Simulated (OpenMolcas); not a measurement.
# Ir⁴⁺ among point charges: CASSCF and CASPT2 levels and susceptibility, part 2 of 2

How does a field of 2 point charges split the states of Ir⁴⁺, and what χT follows?

OpenMolcas 26.06; ANO-RCC-VDZP, DKH2, active space 5 electrons in 5 orbitals (5d), orbitals: per spin and parity. Surroundings: 2 point charges of -1.5 e arranged as a linear pair (D∞h), 2.06 Å from the ion. The steps go on from the part before.

## Step 7: CASPT2: IPEA 0.25, imaginary shift 0.1 (closed shells correlated: 5s 5p)

a.inp reads:

```
>>> COPY JOB001 $Project.JobIph
&CASPT2
Multistate=1 1
Frozen=14 16
IPEA=0.25
Imaginary=0.1
MaxIter=60
WThr=0.0 0.3 0.05
PrWF=0.5
NoMix
>>> COPY JOB002 $Project.JobIph
&CASPT2
Multistate=24 1 2 3 4 5 6 7 8 9 10 11 12 13 14 15 16 17 18 19 20 21 22
23 24
NoMult
Frozen=14 16
IPEA=0.25
Imaginary=0.1
MaxIter=60
WThr=0.0 0.3 0.05
PrWF=0.5
NoMix
>>> COPY JOB003 $Project.JobIph
&CASPT2
Multistate=75 1 2 3 4 5 6 7 8 9 10 11 12 13 14 15 16 17 18 19 20 21 22
23 24 25 26 27 28 29 30 31 32 33 34 35 36 37 38 39 40 41 42 43 44 45 46
47 48 49 50 51 52 53 54 55 56 57 58 59 60 61 62 63 64 65 66 67 68 69 70
71 72 73 74 75
NoMult
Frozen=14 16
IPEA=0.25
Imaginary=0.1
MaxIter=60
WThr=0.0 0.3 0.05
PrWF=0.5
NoMix
```

Command:

```
OMP_NUM_THREADS=1 MOLCAS_MEM=1689 MOLCAS_PROJECT=a pymolcas a.inp > a.log
```

What it wrote:

```text
Orbital specifications:
      -----------------------

      Symmetry species                           1   2
                                                ag  au
      Frozen orbitals                           14  16
      Inactive orbitals                          1   3
      Active orbitals                            5   0
      Secondary orbitals                         7  13
      Deleted orbitals                           0   0
      Number of basis functions                 27  32
Type of calculation                        SS-CASPT2
      Fock operator                              state-specific
      IPEA shift                                 0.25
      Real shift                                 0.00
      Imaginary shift                            0.10
      The input orbitals will be transformed to quasi-canonical
Reference energy:      -17810.4082552872
      E2 (Non-variational):      -0.1728660112
      Shift correction:          -0.0000799125
      E2 (Variational):          -0.1729459238
      Total energy:          -17810.5812012110
      Residual norm:              0.0000003233
      Reference weight:           0.96541
      Contributions to the CASPT2 correlation energy
      Active & Virtual Only:         -0.0381335064
      One Inactive Excited:          -0.0890692885
      Two Inactive Excited:          -0.0456632164
::    CASPT2 Root  1     Total energy: -17810.58120121
Orbital specifications:
      -----------------------

      Symmetry species                           1   2
                                                ag  au
      Frozen orbitals                           14  16
      Inactive orbitals                          1   3
      Active orbitals                            5   0
      Secondary orbitals                         7  13
      Deleted orbitals                           0   0
      Number of basis functions                 27  32
Type of calculation                        SS-CASPT2
      Fock operator                              state-specific
      IPEA shift                                 0.25
      Real shift                                 0.00
      Imaginary shift                            0.10
      The input orbitals will be transformed to quasi-canonical
Reference energy:      -17810.3127882902
      E2 (Non-variational):      -0.1813818679
      Shift correction:          -0.0000912190
      E2 (Variational):          -0.1814730869
      Total energy:          -17810.4942613772
      Residual norm:              0.0000008332
      Reference weight:           0.96322
      Contributions to the CASPT2 correlation energy
      Active & Virtual Only:         -0.0437580991
      One Inactive Excited:          -0.0899677908
      Two Inactive Excited:          -0.0476559780
Reference energy:      -17810.3127882902
      E2 (Non-variational):      -0.1813762283
      Shift correction:          -0.0000907674
      E2 (Variational):          -0.1814669957
      Total energy:          -17810.4942552859
      Residual norm:              0.0000008334
      Reference weight:           0.96325
      Contributions to the CASPT2 correlation energy
      Active & Virtual Only:         -0.0437444273
      One Inactive Excited:          -0.0899758173
      Two Inactive Excited:          -0.0476559837
::    CASPT2 Root  1     Total energy: -17810.49426138
::    CASPT2 Root  2     Total energy: -17810.49425529
::    CASPT2 Root  3     Total energy: -17810.48102685
::    CASPT2 Root  4     Total energy: -17810.48102695
::    CASPT2 Root  5     Total energy: -17810.47660685
::    CASPT2 Root  6     Total energy: -17810.47660685
::    CASPT2 Root  7     Total energy: -17810.47380959
::    CASPT2 Root  8     Total energy: -17810.47380958
::    CASPT2 Root  9     Total energy: -17810.46523873
::    CASPT2 Root 10     Total energy: -17810.46104252
::    CASPT2 Root 11     Total energy: -17810.46099617
::    CASPT2 Root 12     Total energy: -17810.45404932
::    CASPT2 Root 13     Total energy: -17810.45404746
::    CASPT2 Root 14     Total energy: -17810.44702975
::    CASPT2 Root 15     Total energy: -17810.43255139
::    CASPT2 Root 16     Total energy: -17810.41504384
::    CASPT2 Root 17     Total energy: -17810.41504383
::    CASPT2 Root 18     Total energy: -17810.38856421
::    CASPT2 Root 19     Total energy: -17810.37020172
::    CASPT2 Root 20     Total energy: -17810.37020173
::    CASPT2 Root 21     Total energy: -17810.36779098
::    CASPT2 Root 22     Total energy: -17810.36779098
::    CASPT2 Root 23     Total energy: -17810.34880806
::    CASPT2 Root 24     Total energy: -17810.34880525
Orbital specifications:
      -----------------------

      Symmetry species                           1   2
                                                ag  au
      Frozen orbitals                           14  16
      Inactive orbitals                          1   3
      Active orbitals                            5   0
      Secondary orbitals                         7  13
      Deleted orbitals                           0   0
      Number of basis functions                 27  32
Type of calculation                        SS-CASPT2
      Fock operator                              state-specific
      IPEA shift                                 0.25
      Real shift                                 0.00
      Imaginary shift                            0.10
      The input orbitals will be transformed to quasi-canonical
Reference energy:      -17810.2467797430
      E2 (Non-variational):      -0.1839018493
      Shift correction:          -0.0000950461
      E2 (Variational):          -0.1839968954
      Total energy:          -17810.4307766384
      Residual norm:              0.0000005414
      Reference weight:           0.96249
      Contributions to the CASPT2 correlation energy
      Active & Virtual Only:         -0.0437278398
      One Inactive Excited:          -0.0942604278
      Two Inactive Excited:          -0.0459135817
Reference energy:      -17810.2467797430
      E2 (Non-variational):      -0.1839040468
      Shift correction:          -0.0000950335
      E2 (Variational):          -0.1839990802
      Total energy:          -17810.4307788233
      Residual norm:              0.0000005412
      Reference weight:           0.96249
      Contributions to the CASPT2 correlation energy
      Active & Virtual Only:         -0.0437310352
      One Inactive Excited:          -0.0942611632
      Two Inactive Excited:          -0.0459118484
::    CASPT2 Root  1     Total energy: -17810.43077664
::    CASPT2 Root  2     Total energy: -17810.43077882
::    CASPT2 Root  3     Total energy: -17810.43005545
::    CASPT2 Root  4     Total energy: -17810.43005545
::    CASPT2 Root  5     Total energy: -17810.42708316
::    CASPT2 Root  6     Total energy: -17810.42211059
::    CASPT2 Root  7     Total energy: -17810.42207100
::    CASPT2 Root  8     Total energy: -17810.42155338
::    CASPT2 Root  9     Total energy: -17810.42154379
::    CASPT2 Root 10     Total energy: -17810.41659614
::    CASPT2 Root 11     Total energy: -17810.41659618
::    CASPT2 Root 12     Total energy: -17810.42434682
::    CASPT2 Root 13     Total energy: -17810.42434682
::    CASPT2 Root 14     Total energy: -17810.42258098
::    CASPT2 Root 15     Total energy: -17810.41604840
::    CASPT2 Root 16     Total energy: -17810.41604840
::    CASPT2 Root 17     Total energy: -17810.40819544
::    CASPT2 Root 18     Total energy: -17810.40819544
::    CASPT2 Root 19     Total energy: -17810.41507191
::    CASPT2 Root 20     Total energy: -17810.40750756
::    CASPT2 Root 21     Total energy: -17810.40750737
::    CASPT2 Root 22     Total energy: -17810.41041537
::    CASPT2 Root 23     Total energy: -17810.41041538
::    CASPT2 Root 24     Total energy: -17810.40285925
::    CASPT2 Root 25     Total energy: -17810.40282181
::    CASPT2 Root 26     Total energy: -17810.40447069
::    CASPT2 Root 27     Total energy: -17810.40446975
::    CASPT2 Root 28     Total energy: -17810.39512130
::    CASPT2 Root 29     Total energy: -17810.39513013
::    CASPT2 Root 30     Total energy: -17810.39393023
```

Time for this run: 5.3 s (1 thread of Intel Xeon 6975P-C (Granite Rapids), shared host).

SS-CASPT2: lowest energy less the reference's lowest, -0.1729 hartree; reference weights 0.953 to 0.965.

Spin-free states, with their symmetry labels:

```csv
state,degeneracy,E (cm-1),free-ion L (%)
6Sigma,1,0,S (100)
4Delta,2,19082,G (52)
4Phi,2,21986,G (85)
4Pi,2,22956,G (71)
4Pi,2,23570,P (52)
4Sigma,1,25451,G (99)
4Gamma,2,26377,G (100)
4Delta,2,27907,D (58)
4Sigma,1,29447,P (100)
4Sigma,1,32625,D (99)
2Gamma,2,33014,I (43)
2Pi,2,33173,I (65)
2Sigma,1,33825,I (81)
2Delta,2,34426,D (31)
2Sigma,1,34813,F (78)
2Delta,2,34921,I (87)
2Phi,2,35040,I (76)
2H,2,36127,I (83)
2Pi,2,36247,F (30)
2Sigma,1,36461,D (78)
4Pi,2,36467,P (42)
2Pi,2,37483,F (50)
2I,2,37970,I (100)
2Phi,2,38121,H (29)
```

With spin-orbit coupling:

| E (cm-1) | Degeneracy | 2S+1 | g |
| --- | --- | --- | --- |
| 0 | 2 | 6 | 0.00 0.00 9.45 |
| 670 | 2 | 6 | 0.00 0.00 5.77 |
| 940 | 2 | 6 | 1.93 5.81 5.81 |
| 13020 | 2 | 4 | 0.00 0.00 6.27 |
| 16740 | 2 | 4 | 0.00 0.00 9.53 |
| 17920 | 2 | 4 | 0.00 0.00 2.72 |
| 19120 | 2 | 4 | 0.00 0.00 3.63 |
| 21180 | 2 | 4 | 0.00 0.00 11.43 |
| 21420 | 2 | 4 | 0.30 2.25 2.25 |
| 21850 | 2 | 4 | 0.00 0.00 7.24 |
| 22290 | 2 | 4 | 0.20 1.56 1.56 |
| 22610 | 2 | 4 | 0.00 0.00 8.31 |
| 23000 | 2 | 4 | 0.00 0.00 4.81 |
| 24230 | 2 | 4 | 1.67 1.99 1.99 |
| 24250 | 2 | 4 | 0.00 0.00 3.99 |
| 24750 | 2 | 4 | 0.80 2.50 2.50 |
| 24970 | 2 | 4 | 0.00 0.00 1.46 |
| 25610 | 2 | 4 | 0.00 0.00 6.72 |
| 26930 | 2 | 4 | 0.00 0.00 13.31 |
| 27260 | 2 | 4 | 0.00 0.00 3.50 |
| 27290 | 2 | 4 | 0.00 0.00 4.10 |
| 27710 | 2 | 4 | 1.44 1.59 1.59 |
| 27930 | 2 | 4 | 0.00 0.00 4.39 |
| 28000 | 2 | 4 | 1.28 4.88 4.88 |

Powder χT (cm³ K/mol): 2.80 at 2 K, 2.81 at 5 K, 2.82 at 10 K, 2.84 at 20 K, 2.91 at 50 K, 3.03 at 100 K, 3.15 at 150 K, 3.26 at 200 K, 3.36 at 250 K, 3.45 at 300 K.

## Step 8: The methods side by side

A. CASSCF
B. SS-CASPT2, IPEA 0.25, imaginary shift 0.1 (closed shells correlated: 5s 5p)

| method | ground state | first gap with spin-orbit (cm-1) | χT at 300 K |
| --- | --- | --- | --- |
| A | 6Sigma | 543.2 | 3.64 |
| B | 6Sigma | 666.1 | 3.45 |

## Step 9: Results

What follows sums up all 2 parts.

| quantity | value |
| --- | --- |
| method | SS-CASPT2, IPEA 0.25, imaginary shift 0.1 (closed shells correlated: 5s 5p) |
| spin-free ground state | 6Sigma, 1-fold in its orbital part |
| lowest level | 2-fold, g = 0.00, 0.00, 9.45 |
| next level | 666.1 cm⁻¹ |
| χT at 300 K | 3.45 cm³ K/mol |
| effective moment at 300 K | 5.25 μB |

Cost by method:

| method | time of its own steps | time with the reference |
| --- | --- | --- |
| A. CASSCF | 18 s | 18 s |
| B. SS-CASPT2, IPEA 0.25, imaginary shift 0.1, +5s 5p | 5.3 s | 24 s |

Times are of one thread on a shared host.

**Reading.** The spin-free ground state (6Sigma) comes to 100 % from free-ion S terms and keeps the highest spin of the shell. χT at 300 K is 3.45, against 4.39 cm³ K/mol for the spin alone, so spin-orbit coupling lowers it. An active space of the d shell alone favours high spin; real ions in strong fields can be low spin. CASPT2 does not keep the components of a term degenerate, and the means are used. The field of point charges can differ much from that of real complexes. With metal d orbitals alone active, the gaps between spin states are rough; where two lie within a few thousand cm-1, their order is open. This is an electrostatic model: the charges have no orbitals.
